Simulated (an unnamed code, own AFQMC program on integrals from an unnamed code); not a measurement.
# WNH₂+ (quintet): quantum Monte Carlo beside coupled cluster, def2-SVP

Aim: compute WNH₂+ (quintet) with auxiliary-field quantum Monte Carlo on the same integrals as coupled cluster, and set the energies side by side.

Computed with the unnamed code, Gaussian basis, and an in-house AFQMC program on its integrals; all values are calculated. Level: def2-SVP, frozen cores.

Plan: PBE (unrestricted); CCSD(T) on UHF; r2SCAN (unrestricted); PBE0 (unrestricted); B3LYP (unrestricted); CCSDT(Q) on UHF; wB97M-V (unrestricted); B2PLYP (unrestricted); Phaseless AFQMC, CISD trial on UHF; Phaseless AFQMC, single-determinant trial on UHF; Free-projection AFQMC, CISD trial on UHF; CCSD(T) on ROHF; CCSDT(Q) on ROHF; Phaseless AFQMC, CISD trial on ROHF; Phaseless AFQMC, single-determinant trial on ROHF.

2 further runs of the same task are left out: 2 that didn't finish.

**1. The system**

The geometry is a PBE0/def2-TZVP stationary point (not a proven minimum). No spin-orbit coupling is included. Elements past krypton take def2 core potentials.

4 atoms, charge 1, spin multiplicity 5.

Atoms are counted from 1 here; the program's logs count them from 0.

Bond lengths: W1–N2 1.857 Å, N2–H3 1.019 Å, N2–H4 1.019 Å. Angles: W1–N2–H3 124.3°, W1–N2–H4 124.3°, H3–N2–H4 111.5°.

Geometry (Å):

```xyz
4
H2NW
W     0.00000    0.00000    0.15466
N     0.00000    0.00000   -1.70234
H     0.00000    0.84255   -2.27604
H     0.00000   -0.84255   -2.27604
```

**2. PBE (unrestricted)**

The input, in.yaml:

```yaml
crystal:
  periodic: [false, false, false]
  atoms:
    - {symbol: W, position_ang: [0.000000, 0.000000, 0.154659]}
    - {symbol: N, position_ang: [0.000000, 0.000000, -1.702344]}
    - {symbol: H, position_ang: [0.000000, 0.842554, -2.276045]}
    - {symbol: H, position_ang: [0.000000, -0.842554, -2.276045]}
basis:
  gaussian: {orbitals: def2-SVP}
total_charge: 1
magnetization: {spin_polarized: true, initial_magnetization: 4}
hamiltonian: {xc: {name: PBE}}
output: {orbitals: {seedname: orbitals}}
```

The run is started by

```bash
$ dft run in.yaml --threads 1 --pin off --events-out ev --progress --plain --max-ram 5632MiB --backend cpu
```

Output:

```text
Functional definition: PBE
  name "PBE"
  cite "Perdew, Burke & Ernzerhof, Phys. Rev. Lett. 77, 3865 (1996) doi:10.1103/PhysRevLett.77.3865"
  parent pbe
  parameter kappa = 0.804
  parameter beta = 0.06672455060314922
  exchange = pbe_x(kappa = kappa, mu = beta*pi^2/3)
  correlation = pbe_c(beta = beta)
595 factors; their error is unknown
mean field evaluation 1: about -3312.3230 eV, gradient 7.3e1 eV
mean field evaluation 2: about -3179.8823 eV, gradient 1.4e2 eV
mean field evaluation 4: about -3332.4763 eV, gradient 2.7e1 eV
mean field evaluation 8: about -3336.6887 eV, gradient 1.2e-1 eV
mean field evaluation 16: about -3336.6523 eV, gradient 1.7e-4 eV
mean field evaluation 32: about -3334.2325 eV, gradient 1.0e1 eV
mean field evaluation 64: about -3334.9396 eV, gradient 1.6e0 eV
mean field -3336.65232292 eV, -122.6197112033 hartree, gradient 2.1e-5 eV, S^2 6.043865; 9 other end points of the search recorded, 0 dependent functions left out
reference -3336.65236576 eV, -122.6197127775 hartree; 13, 9 occupied and 43, 47 virtual orbitals, 595 factors
Total energy: -3336.65236576 eV, -122.6197127775 hartree
```

Run time: 7.5 s. Hardware: 1 thread of AMD EPYC 7R13 (Zen 3), shared host; peak memory 1.8 GiB.

From the report: ⟨S²⟩ of the determinant 6.044 (pure quintet: 6.00).

**3. CCSD(T) on UHF**

Changes to in.yaml since step 2:

```diff
@@ -11,3 +11,2 @@
 magnetization: {spin_polarized: true, initial_magnetization: 4}
-hamiltonian: {xc: {name: PBE}}
-output: {orbitals: {seedname: orbitals}}
+correlation: {method: ccsd_t, electrons: outside_noble_gas, hamiltonian_folder: ham}
```

The run is started by

```bash
$ dft run in.yaml --threads 1 --pin off --events-out ev --progress --plain --max-ram 16896MiB --backend cuda --devices 0, --max-vram 18GiB
```

Output, cut to the lines that bear on the results:

```text
Functional definition: HF
  name "HF"
  cite "Fock, Z. Phys. 61, 126 (1930) doi:10.1007/BF01340294"
  parent pbe
[...]
565 factors; integrals over basis functions are off by at most 1.1e-3 eV
[...]
mean field -3311.86713943 eV, -121.7088725098 hartree, gradient 1.8e-6 eV, S^2 6.203066; 9 other end points of the search recorded, 0 dependent functions left out
determinant -3311.86713943 eV, -121.7088725098 hartree, with singles and doubles -3319.04378517 eV, -121.9726093762 hartree
determinant -3310.47501048 eV, -121.6577127147 hartree, with singles and doubles -3317.42657907 eV, -121.9131781484 hartree
determinant -3310.28613858 eV, -121.6507718002 hartree, with singles and doubles -3317.25039415 eV, -121.9067034721 hartree
determinant -3310.23985030 eV, -121.6490707375 hartree, with singles and doubles -3317.20003188 eV, -121.9048526927 hartree
determinant -3309.98115791 eV, -121.6395639674 hartree, with singles and doubles -3316.88287449 eV, -121.8931973736 hartree
determinant -3309.02396925 eV, -121.6043879328 hartree, with singles and doubles -3315.93406957 eV, -121.8583294358 hartree
determinant -3308.52744040 eV, -121.5861408344 hartree, with singles and doubles -3315.42908332 eV, -121.8397715334 hartree
5 core orbitals not correlated: weight in the atoms' cores, before any rotation towards them, 0.991 or more for the frozen orbitals, at most 0.005 for the correlated occupied ones
reference -3311.86713943 eV, -121.7088725098 hartree; 8, 4 occupied and 43, 47 virtual orbitals, 565 factors
second order -6.67201415 eV of doubles, -0.00000000 eV of singles
cycle   1  -7.17864739 eV  change   -2.0e-3 eV  update   2.6e-3
[...]
cycle   8  -7.18263382 eV  change    8.6e-6 eV  update   1.1e-5
perturbative correction -0.25719835 eV, -0.0094518651 hartree
Total energy: -3319.30697160 eV, -121.9822812993 hartree
```

Run time: 8.5 s. Hardware: 1 × NVIDIA H100 80GB HBM3 with 1 thread of AMD EPYC 7R13 (Zen 3), shared host; peak host memory 1.8 GiB.

From the report: ⟨S²⟩ of the determinant 6.203 (pure quintet: 6.00); correlation -7.4398 eV; T1 0.033; largest double amplitude 0.07.

This run also writes the integrals to the folder ham.

**4. r2SCAN (unrestricted)**

Changes to in.yaml since step 3:

```diff
@@ -11,2 +11,2 @@
 magnetization: {spin_polarized: true, initial_magnetization: 4}
-correlation: {method: ccsd_t, electrons: outside_noble_gas, hamiltonian_folder: ham}
+hamiltonian: {xc: {name: r2SCAN}}
```

The run is started by

```bash
$ dft run in.yaml --threads 1 --pin off --events-out ev --progress --plain --max-ram 5632MiB --backend cpu
```

Output:

```text
Functional definition: r2SCAN
  name "r2SCAN"
  cite "Furness, Kaplan, Ning, Perdew & Sun, J. Phys. Chem. Lett. 11, 8208 (2020) doi:10.1021/acs.jpclett.0c02405"
  cite "Furness, Kaplan, Ning, Perdew & Sun, J. Phys. Chem. Lett. 11, 9248 (2020) doi:10.1021/acs.jpclett.0c03077"
  parent r2scan
  parameter k0 = 0.174
  parameter k1 = 0.065
  parameter a1 = 4.9479
  exchange = r2scan_x(k0 = k0, k1 = k1, a1 = a1)
  correlation = r2scan_c
595 factors; their error is unknown
mean field evaluation 1: about -3316.6502 eV, gradient 6.8e1 eV
mean field evaluation 2: about -3216.1336 eV, gradient 1.3e2 eV
mean field evaluation 4: about -3336.3023 eV, gradient 1.6e1 eV
mean field evaluation 8: about -3337.7755 eV, gradient 1.7e-1 eV
mean field evaluation 16: about -3337.7758 eV, gradient 3.8e-5 eV
mean field evaluation 32: about -3337.7758 eV, gradient 3.7e-5 eV
mean field -3337.77582876 eV, -122.6609992811 hartree, gradient 3.7e-5 eV, S^2 6.072930; 2 other end points of the search recorded, 0 dependent functions left out
reference -3337.77585046 eV, -122.6610000786 hartree; 13, 9 occupied and 43, 47 virtual orbitals, 595 factors
Total energy: -3337.77585046 eV, -122.6610000786 hartree
```

Run time: 7.5 s. Hardware: 1 thread of AMD EPYC 7R13 (Zen 3), shared host; peak memory 1.8 GiB.

From the report: ⟨S²⟩ of the determinant 6.073 (pure quintet: 6.00).

**5. PBE0 (unrestricted)**

Changes to in.yaml since step 4:

```diff
@@ -11,2 +11,3 @@
 magnetization: {spin_polarized: true, initial_magnetization: 4}
-hamiltonian: {xc: {name: r2SCAN}}
+hamiltonian: {xc: {name: PBE0}}
+output: {orbitals: {seedname: orbitals}}
```

The command is unchanged.

Output:

```text
Functional definition: PBE0
  name "PBE0"
  cite "Adamo & Barone, J. Chem. Phys. 110, 6158 (1999) doi:10.1063/1.478522"
  cite "Perdew, Burke & Ernzerhof, Phys. Rev. Lett. 77, 3865 (1996) doi:10.1103/PhysRevLett.77.3865"
  parent pbe
  parameter a = 0.25
  parameter kappa = 0.804
  parameter beta = 0.06672455060314922
  exchange = (1 - a)*pbe_x(kappa = kappa, mu = beta*pi^2/3) + a*exact_x
  correlation = pbe_c(beta = beta)
565 factors; integrals over basis functions are off by at most 1.1e-3 eV
mean field evaluation 1: about -3319.6582 eV, gradient 6.2e1 eV
mean field evaluation 2: about -3243.4836 eV, gradient 1.2e2 eV
mean field evaluation 4: about -3335.1084 eV, gradient 7.4e0 eV
mean field evaluation 8: about -3335.5241 eV, gradient 7.2e-1 eV
mean field evaluation 16: about -3335.5332 eV, gradient 1.8e-4 eV
mean field -3335.53323647 eV, -122.5785855346 hartree, gradient 4.1e-5 eV, S^2 6.062002; 2 other end points of the search recorded, 0 dependent functions left out
reference -3335.53326873 eV, -122.5785867200 hartree; 13, 9 occupied and 43, 47 virtual orbitals, 565 factors
Total energy: -3335.53326873 eV, -122.5785867200 hartree
```

Wall time 1.9 s (1 thread of AMD EPYC 7R13 (Zen 3), shared host); peak memory 1.8 GiB.

From the report: ⟨S²⟩ of the determinant 6.062 (pure quintet: 6.00).

**6. B3LYP (unrestricted)**

Changes to in.yaml since step 5:

```diff
@@ -11,3 +11,2 @@
 magnetization: {spin_polarized: true, initial_magnetization: 4}
-hamiltonian: {xc: {name: PBE0}}
-output: {orbitals: {seedname: orbitals}}
+hamiltonian: {xc: {name: B3LYP}}
```

The command is unchanged.

Output, cut to the lines that bear on the results:

```text
Functional definition: B3LYP
  name "B3LYP"
  cite "Stephens, Devlin, Chabalowski & Frisch, J. Phys. Chem. 98, 11623 (1994) doi:10.1021/j100096a001"
  cite "Becke, Phys. Rev. A 38, 3098 (1988) doi:10.1103/PhysRevA.38.3098"
  cite "Lee, Yang & Parr, Phys. Rev. B 37, 785 (1988) doi:10.1103/PhysRevB.37.785"
  cite "Vosko, Wilk & Nusair, Can. J. Phys. 58, 1200 (1980) doi:10.1139/p80-159"
[...]
565 factors; integrals over basis functions are off by at most 1.1e-3 eV
[...]
mean field -3337.96137659 eV, -122.6678180384 hartree, gradient 2.0e-5 eV, S^2 6.037667; 1 other end points of the search recorded, 0 dependent functions left out
reference -3337.96157743 eV, -122.6678254190 hartree; 13, 9 occupied and 43, 47 virtual orbitals, 565 factors
Total energy: -3337.96157743 eV, -122.6678254190 hartree
```

Wall time 1.9 s (1 thread of AMD EPYC 7R13 (Zen 3), shared host); peak memory 1.8 GiB.

From the report: ⟨S²⟩ of the determinant 6.038 (pure quintet: 6.00).

**7. CCSDT(Q) on UHF**

Changes to in.yaml since step 6:

```diff
@@ -11,2 +11,2 @@
 magnetization: {spin_polarized: true, initial_magnetization: 4}
-hamiltonian: {xc: {name: B3LYP}}
+correlation: {method: ccsdt_q, electrons: outside_noble_gas}
```

The run is started by

```bash
$ dft run in.yaml --threads 1 --pin off --events-out ev --progress --plain --max-ram 16896MiB --backend cuda --devices 0, --max-vram 18GiB
```

Output, cut to the lines that bear on the results:

```text
Functional definition: HF
  name "HF"
  cite "Fock, Z. Phys. 61, 126 (1930) doi:10.1007/BF01340294"
  parent pbe
[...]
1063 factors; integrals over basis functions are off by at most 2.1e-7 eV
[...]
mean field -3311.86720206 eV, -121.7088748116 hartree, gradient 1.7e-6 eV, S^2 6.203065; 10 other end points of the search recorded, 0 dependent functions left out
determinant -3311.86720206 eV, -121.7088748116 hartree, with singles and doubles -3319.04382896 eV, -121.9726109858 hartree
determinant -3310.47507640 eV, -121.6577151371 hartree, with singles and doubles -3317.42662748 eV, -121.9131799274 hartree
determinant -3310.28620711 eV, -121.6507743185 hartree, with singles and doubles -3317.25044367 eV, -121.9067052919 hartree
determinant -3310.23991880 eV, -121.6490732547 hartree, with singles and doubles -3317.20008325 eV, -121.9048545806 hartree
determinant -3309.98122739 eV, -121.6395665209 hartree, with singles and doubles -3316.88292474 eV, -121.8931992203 hartree
determinant -3309.02404534 eV, -121.6043907293 hartree, with singles and doubles -3315.93413157 eV, -121.8583317141 hartree
determinant -3308.52752053 eV, -121.5861437789 hartree, with singles and doubles -3315.42914993 eV, -121.8397739813 hartree
determinant -3308.51974832 eV, -121.5858581556 hartree, with singles and doubles -3315.35039075 eV, -121.8368796349 hartree
5 core orbitals not correlated: weight in the atoms' cores, before any rotation towards them, 0.991 or more for the frozen orbitals, at most 0.005 for the correlated occupied ones
reference -3311.86720206 eV, -121.7088748116 hartree; 8, 4 occupied and 43, 47 virtual orbitals, 1063 factors
second order -6.67201256 eV of doubles, -0.00000000 eV of singles
cycle   1  -6.80594716 eV  change   -1.3e-1 eV  update   9.9e-2
[...]
cycle  24  -7.47458120 eV  change   -1.8e-7 eV  update   5.4e-7
perturbative correction -0.02381340 eV, -0.0008751264 hartree
Total energy: -3319.36559666 eV, -121.9844357305 hartree
```

It took 11 s on 1 × NVIDIA H100 80GB HBM3 with 1 thread of AMD EPYC 7R13 (Zen 3), shared host; peak host memory 1.8 GiB.

From the report: ⟨S²⟩ of the determinant 6.203 (pure quintet: 6.00); correlation -7.4984 eV; T1 0.037; largest double amplitude 0.08.

**8. wB97M-V (unrestricted)**

Changes to in.yaml since step 7:

```diff
@@ -11,2 +11,3 @@
 magnetization: {spin_polarized: true, initial_magnetization: 4}
-correlation: {method: ccsdt_q, electrons: outside_noble_gas}
+hamiltonian: {xc: {name: wB97M-V}}
+output: {orbitals: {seedname: orbitals}}
```

The run is started by

```bash
$ dft run in.yaml --threads 1 --pin off --events-out ev --progress --plain --max-ram 5632MiB --backend cpu
```

Output, cut to the lines that bear on the results:

```text
Functional definition: wB97M-V
  name "wB97M-V"
  cite "Mardirossian & Head-Gordon, J. Chem. Phys. 144, 214110 (2016) doi:10.1063/1.4952647"
  cite "Becke, J. Chem. Phys. 107, 8554 (1997) doi:10.1063/1.475007"
  cite "Vydrov & Van Voorhis, J. Chem. Phys. 133, 244103 (2010) doi:10.1063/1.3521275"
  # Of w^i u^j: cxij and so on, Table III.
[...]
  gx(w, u) = 1 - cx + cx01*u + cx10*w
  gss(w, u) = css00 + css04*u^4 + css10*w + css20*w^2 + css43*w^4*u^3
  gos(w, u) = cos00 + cos10*w + (cos20 + cos21*u)*w^2 + (cos60 + cos61*u)*w^6
[...]
      + integral(e_c_pw_mod_opposite_spin*gos(b97_w_opposite, b97_u_opposite)) + vv10(b, c)
565 factors; integrals over basis functions are off by at most 1.1e-3 eV
146 factors; integrals over basis functions are off by at most 7.1e-4 eV
[...]
mean field -3334.11404381 eV, -122.5264311664 hartree, gradient 8.4e-6 eV, S^2 6.044463; 1 other end points of the search recorded, 0 dependent functions left out
reference -3334.11408865 eV, -122.5264328141 hartree; 13, 9 occupied and 43, 47 virtual orbitals, 565 factors
Total energy: -3334.11408865 eV, -122.5264328141 hartree
```

It took 8.5 s on 1 thread of AMD EPYC 7R13 (Zen 3), shared host; peak memory 1.8 GiB.

From the report: ⟨S²⟩ of the determinant 6.044 (pure quintet: 6.00).

**9. B2PLYP (unrestricted)**

Changes to in.yaml since step 8:

```diff
@@ -11,3 +11,3 @@
 magnetization: {spin_polarized: true, initial_magnetization: 4}
-hamiltonian: {xc: {name: wB97M-V}}
-output: {orbitals: {seedname: orbitals}}
+hamiltonian: {xc: {name: B2PLYP}}
+correlation: {electrons: outside_noble_gas}
```

The command is unchanged.

Output, cut to the lines that bear on the results:

```text
Functional definition: B2PLYP
  name "B2PLYP"
  cite "Grimme, J. Chem. Phys. 124, 034108 (2006) doi:10.1063/1.2148954"
  cite "Becke, Phys. Rev. A 38, 3098 (1988) doi:10.1103/PhysRevA.38.3098"
  cite "Lee, Yang & Parr, Phys. Rev. B 37, 785 (1988) doi:10.1103/PhysRevB.37.785"
[...]
565 factors; integrals over basis functions are off by at most 1.1e-3 eV
[...]
mean field -3327.95845146 eV, -122.3002173200 hartree, gradient 6.4e-6 eV, S^2 6.070889; 3 other end points of the search recorded, 0 dependent functions left out
5 core orbitals not correlated: weight in the atoms' cores, before any rotation towards them, 0.995 or more for the frozen orbitals, at most 0.003 for the correlated occupied ones
reference -3327.95857662 eV, -122.3002219194 hartree; 8, 4 occupied and 43, 47 virtual orbitals, 565 factors
second order -8.68734528 eV of doubles, -0.00000000 eV of singles
Total energy: -3330.30415985 eV, -122.3864205131 hartree
```

Run time: 3 s. Hardware: 1 thread of AMD EPYC 7R13 (Zen 3), shared host; peak memory 1.8 GiB.

From the report: ⟨S²⟩ of the determinant 6.071 (pure quintet: 6.00).

**10. Phaseless AFQMC, CISD trial on UHF**

It reads the integrals that the CCSD(T) run on this determinant wrote.

The run is started by

```bash
$ afqmc ham --method phaseless --trial cisd --walkers 4000 --populations 20 --least-time 60 --time-step 0.005 --steps-per-block 50 --equilibration-blocks 40 --max-blocks 4000 --target-error 0.00021 --factor-cut 1e-05 --start spin_pure --seed 1494 --release-times 0.24,0.6,1.2,2,3,4.2 --release-step 0.04 --release-every 3 --taylor-order 6
```

Output:

```text
orbitals 51  electrons 8 4  factors 430 of 565
reference energy -121.70887251 Eh
CCSD correlation -0.26395692 Eh in 15 cycles, weight of the determinant in the CISD state 0.8750
energy of the start -121.964295 Eh
 block  time / (1/Eh)  mean weight  energy / Eh
     1     0.250  0.9998  -121.967445
     2     0.500  1.0000  -121.972808
     3     0.750  0.9999  -121.976539
     4     1.000  1.0001  -121.978462
     5     1.250  0.9996  -121.979907
     6     1.500  1.0000  -121.981812
     7     1.750  1.0002  -121.982284
     8     2.000  0.9998  -121.982928
     9     2.250  0.9998  -121.983066
    10     2.500  1.0000  -121.982774
    11     2.750  0.9997  -121.982653
    13     3.250  1.0000  -121.983357
    15     3.750  0.9999  -121.984834
    17     4.250  1.0001  -121.983520
    19     4.750  1.0000  -121.983392
    21     5.250  0.9996  -121.983500
    23     5.750  1.0001  -121.984459
    25     6.250  1.0004  -121.983969
    27     6.750  0.9998  -121.983626
    29     7.250  0.9999  -121.983823
    31     7.750  1.0002  -121.985614
    33     8.250  0.9998  -121.985473
    35     8.750  0.9998  -121.982777
    37     9.250  1.0005  -121.984529
    39     9.750  0.9999  -121.983195
    41    10.250  1.0003  -121.983976
    43    10.750  1.0001  -121.982348
    45    11.250  0.9995  -121.983270
    47    11.750  1.0004  -121.984401
    49    12.250  1.0001  -121.984114
    51    12.750  1.0004  -121.983545
    53    13.250  1.0003  -121.983443
    55    13.750  1.0001  -121.984212
    57    14.250  1.0001  -121.983083
    59    14.750  0.9998  -121.984733
    61    15.250  1.0000  -121.983292
    63    15.750  1.0002  -121.984981
    65    16.250  0.9999  -121.982920
    67    16.750  1.0002  -121.983527
    69    17.250  1.0000  -121.983561
    71    17.750  0.9997  -121.983898
    73    18.250  1.0001  -121.982099
    75    18.750  1.0001  -121.982787
    77    19.250  1.0001  -121.983338
    79    19.750  0.9999  -121.982926
    81    20.250  0.9998  -121.984584
    83    20.750  1.0002  -121.982860
    85    21.250  1.0000  -121.983704
    87    21.750  1.0001  -121.984680
    89    22.250  1.0000  -121.983134
    91    22.750  0.9999  -121.984211
    93    23.250  1.0000  -121.982830
    95    23.750  1.0000  -121.983241
    97    24.250  1.0000  -121.984548
    99    24.750  1.0001  -121.984027
error from the spread of 20 populations
released: time / (1/Eh)  energy / Eh  error  mean overlap
  0.24  -121.983812  0.000144  0.9996
  0.60  -121.983920  0.000130  0.9982
  1.20  -121.984054  0.000118  0.9981
  2.00  -121.984054  0.000199  1.0019
  3.00  -121.984245  0.000233  0.9869
  4.20  -121.984552  0.000465  0.9818
energy -121.983635 +/- 0.000170 Eh
```

Hardware: 1 × NVIDIA H100 80GB HBM3 with 2 threads of AMD EPYC 7R13 (Zen 3), shared host.

Energy -3319.3438 ± 0.0046 eV. Caveats: constraint bias not in the error.

**11. Phaseless AFQMC, single-determinant trial on UHF**

It reads the integrals that the CCSD(T) run on this determinant wrote.

The run is started by

```bash
$ afqmc ham --method phaseless --trial hf --walkers 4000 --populations 20 --least-time 40 --time-step 0.005 --steps-per-block 20 --equilibration-blocks 160 --max-blocks 4000 --target-error 0.0010500000000000002 --factor-cut 1e-05 --start spin_pure --seed 358 --taylor-order 6
```

Output:

```text
orbitals 51  electrons 8 4  factors 430 of 565
reference energy -121.70887251 Eh
CCSD correlation -0.26395692 Eh in 15 cycles, weight of the determinant in the CISD state 0.8750
energy of the start -121.714318 Eh
 block  time / (1/Eh)  mean weight  energy / Eh
     1     0.100  1.0017  -121.784742
     2     0.200  1.0018  -121.832673
     3     0.300  1.0018  -121.866919
     4     0.400  1.0021  -121.897261
     5     0.500  1.0019  -121.911975
     6     0.600  1.0015  -121.925369
     7     0.700  1.0010  -121.937663
     8     0.800  1.0007  -121.946763
     9     0.900  1.0008  -121.951730
    10     1.000  1.0007  -121.955184
    13     1.300  1.0002  -121.967323
    19     1.900  0.9999  -121.969319
    25     2.500  1.0003  -121.981103
    31     3.100  1.0001  -121.985979
    37     3.700  1.0001  -121.979869
    43     4.300  1.0000  -121.978843
    49     4.900  0.9997  -121.991749
    55     5.500  1.0000  -121.990414
    61     6.100  1.0000  -121.984479
    67     6.700  1.0001  -121.983312
    73     7.300  0.9999  -121.990633
    79     7.900  1.0001  -121.989848
    85     8.500  0.9998  -121.993060
    91     9.100  1.0002  -121.987994
    97     9.700  1.0000  -121.991358
   103    10.300  1.0001  -121.997862
   109    10.900  1.0000  -121.988375
   115    11.500  0.9996  -121.990311
   121    12.100  0.9999  -121.988467
   127    12.700  1.0002  -121.981079
   133    13.300  0.9995  -121.982392
   139    13.900  1.0002  -121.984964
   145    14.500  1.0002  -121.976442
   151    15.100  1.0002  -121.979068
   157    15.700  0.9997  -121.987014
   163    16.300  1.0001  -121.982076
   169    16.900  1.0002  -121.981681
   175    17.500  1.0004  -121.979818
   181    18.100  0.9995  -121.977244
   187    18.700  1.0001  -121.979097
   193    19.300  0.9997  -121.978382
   199    19.900  0.9998  -121.981172
   205    20.500  1.0002  -121.987415
   211    21.100  0.9999  -121.979551
   217    21.700  0.9995  -121.982549
   223    22.300  1.0003  -121.990524
   229    22.900  1.0004  -121.983020
   235    23.500  1.0005  -121.993026
   241    24.100  1.0006  -121.987813
   247    24.700  0.9995  -121.985614
   253    25.300  0.9997  -121.979883
   259    25.900  1.0000  -121.976221
error from the spread of 20 populations
energy -121.982908 +/- 0.000992 Eh
```

Energy -3319.3240 ± 0.0270 eV. Caveats: constraint bias not in the error.

(Continued in part 2 of 2.)
